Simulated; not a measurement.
**Sb⁺ in [Kr] 4d10 5s2 5p2: an all-electron calculation**

What are the levels of the antimony ion Sb+, how large are its shells, and how does its energy divide?

Method: scalar-relativistic Kohn-Sham, SOGGA, spin-polarised, spherical densities, point nucleus; open shells are filled with parallel spins first. Code: a radial shooting solver on a logarithmic mesh, Libxc functionals.

**Measured values to compare with.**

From NIST: ionisation energy of Sb⁺ 16.626 ± 0.025 eV.

How close the calculation comes is told below.

### Step 1. What is computed

```
element       : antimony (Z = 51)
charge        : +1
electrons     : 50
configuration : [Kr] 4d10 5s2 5p2
```

The outer shells:

Sb⁺
```
[Kr] core
4d [↑↓][↑↓][↑↓][↑↓][↑↓]
5s [↑↓]
5p [↑ ][↑ ][  ]
```

In the logs a row gives level, spin channel, occupation and eigenvalue; Etot, Ekin, Encl (electron-nucleus), Eh (Hartree) and Exc are energies, all in hartree; err is the last residual, it the number of iterations.

### Step 2. The calculation

The run's settings:

```text
Z 51
configuration [Kr] 4d10 5s2 5p2
relativity scalar-relativistic
functional sogga,pbe
spin polarised
nucleus point
c 137.035999084
```

What it wrote:

```text
1s      1   1.0000       -1113.44444814
2s      1   1.0000        -169.69938292
2p      1   3.0000        -152.40417738
3s      1   1.0000         -33.50809680
3p      1   3.0000         -27.87059055
3d      1   5.0000         -19.26138952
4s      1   1.0000          -5.77022328
4p      1   3.0000          -4.04370443
4d      1   5.0000          -1.53908877
5s      1   1.0000          -0.77913991
5p      1   2.0000          -0.46223249
1s      2   1.0000       -1113.44259669
2s      2   1.0000        -169.69869060
2p      2   3.0000        -152.40279215
3s      2   1.0000         -33.50654260
3p      2   3.0000         -27.86883747
3d      2   5.0000         -19.25977851
4s      2   1.0000          -5.76673410
4p      2   3.0000          -4.03983879
4d      2   5.0000          -1.53058729
5s      2   1.0000          -0.72193367
5p      2   0.0000          -0.40003844
Etot -6477.97430184934
Ekin 6775.179332178124
Encl -15655.97435870458
Eh 2569.495207405683
Exc -166.67448272856734
err 1.5408214819986349e-09
it 14
```

### Step 3. Radial structure

From the orbitals of this run (lengths in bohr):

| level | occupation | energy (eV) | <r> | outermost maximum (interpolated) | 90 % within | nodes |
| --- | --- | --- | --- | --- | --- | --- |
| 1s up | 1 | -30298 | 0.02843 | 0.0184 | 0.0511 | 0 |
| 1s down | 1 | -30298 | 0.02843 | 0.0184 | 0.0511 | 0 |
| 2s up | 1 | -4617.8 | 0.1227 | 0.104 | 0.190 | 1 |
| 2s down | 1 | -4617.7 | 0.1227 | 0.104 | 0.190 | 1 |
| 2p up | 3 | -4147.1 | 0.1071 | 0.0831 | 0.174 | 0 |
| 2p down | 3 | -4147.1 | 0.1071 | 0.0831 | 0.174 | 0 |
| 3s up | 1 | -911.80 | 0.3307 | 0.300 | 0.486 | 2 |
| 3s down | 1 | -911.76 | 0.3307 | 0.300 | 0.486 | 2 |
| 3p up | 3 | -758.40 | 0.3289 | 0.294 | 0.494 | 1 |
| 3p down | 3 | -758.35 | 0.3289 | 0.294 | 0.494 | 1 |
| 3d up | 5 | -524.13 | 0.3055 | 0.244 | 0.481 | 0 |
| 3d down | 5 | -524.09 | 0.3055 | 0.244 | 0.481 | 0 |
| 4s up | 1 | -157.02 | 0.7909 | 0.723 | 1.14 | 3 |
| 4s down | 1 | -156.92 | 0.7908 | 0.723 | 1.14 | 3 |
| 4p up | 3 | -110.03 | 0.8527 | 0.762 | 1.25 | 2 |
| 4p down | 3 | -109.93 | 0.8521 | 0.762 | 1.25 | 2 |
| 4d up | 5 | -41.881 | 1.032 | 0.847 | 1.60 | 1 |
| 4d down | 5 | -41.649 | 1.026 | 0.847 | 1.58 | 1 |
| 5s up | 1 | -21.201 | 2.163 | 1.88 | 3.15 | 4 |
| 5s down | 1 | -19.645 | 2.145 | 1.86 | 3.14 | 4 |
| 5p up | 2 | -12.578 | 2.647 | 2.26 | 3.92 | 3 |
| 5p down | 0 | -10.886 | 2.672 | 2.23 | 4.00 | 3 |

Radial density 4πr²ρ:

| r (bohr) | 4πr²ρ (e/bohr) |
| --- | --- |
| 0.00114 | 2.120 |
| 0.00176 | 4.437 |
| 0.00270 | 8.978 |
| 0.00416 | 17.24 |
| 0.00647 | 30.85 |
| 0.00996 | 48.26 |
| 0.0153 | 62.96 |
| 0.0236 | 64.77 |
| 0.0364 | 57.40 |
| 0.0561 | 66.78 |
| 0.0864 | 84.70 |
| 0.134 | 66.22 |
| 0.207 | 64.15 |
| 0.318 | 60.81 |
| 0.490 | 23.48 |
| 0.755 | 25.13 |
| 1.16 | 12.95 |
| 1.79 | 3.885 |
| 2.78 | 1.478 |
| 4.28 | 0.2157 |

Radial Coulomb (F) and exchange (G) integrals, eV:

| integral | shells | value |
| --- | --- | --- |
| F0 | 5p, 5p | 9.276 |
| F2 | 5p, 5p | 4.990 |
| F0 | 5p, 5s | 10.124 |
| G1 | 5p, 5s | 6.609 |
| F0 | 5p, 4d | 11.675 |
| F2 | 5p, 4d | 3.067 |
| G1 | 5p, 4d | 1.029 |
| G3 | 5p, 4d | 0.911 |
| F0 | 5p, 4p | 11.874 |
| F2 | 5p, 4p | 2.488 |

X-ray form factor f at sin θ/λ (1/Å): 0.05: 49.16, 0.15: 44.05, 0.25: 38.15, 0.4: 30.73, 0.6: 23.65, 1: 16.67, 1.5: 11.31.

### Step 4. Results

```
                        quantity                   value
                    total energy     -6477.97430 hartree
exchange-correlation share of it                  2.57 %
                            −T/E                  1.0459
          highest occupied level       5p up, -12.578 eV
    most extended occupied level  5p up, <r> = 2.65 bohr
 radius at density 0.001 e/bohr³               4.25 bohr
    maxima of the radial density                       4
         ionisation energy, NIST         16.63 (exp.) eV
```

5 principal shells are occupied and 4 maxima appear in the radial density; where shells overlap, one shows as a shoulder or not at all. −T/E is 1.046: with relativity the kinetic term as defined here no longer equals −E. The top level binds by 12.578 eV, 76 % of the NIST ionisation energy of 16.63 eV; the potential of a semilocal functional falls off too fast, so its top eigenvalue is too shallow. Open shells are spherical and high-spin; term and fine-structure splittings are not resolved. Spin-orbit splitting is averaged out at the scalar-relativistic level.

The run behind this took 0.31 s (wall time) on one thread (processor not recorded).
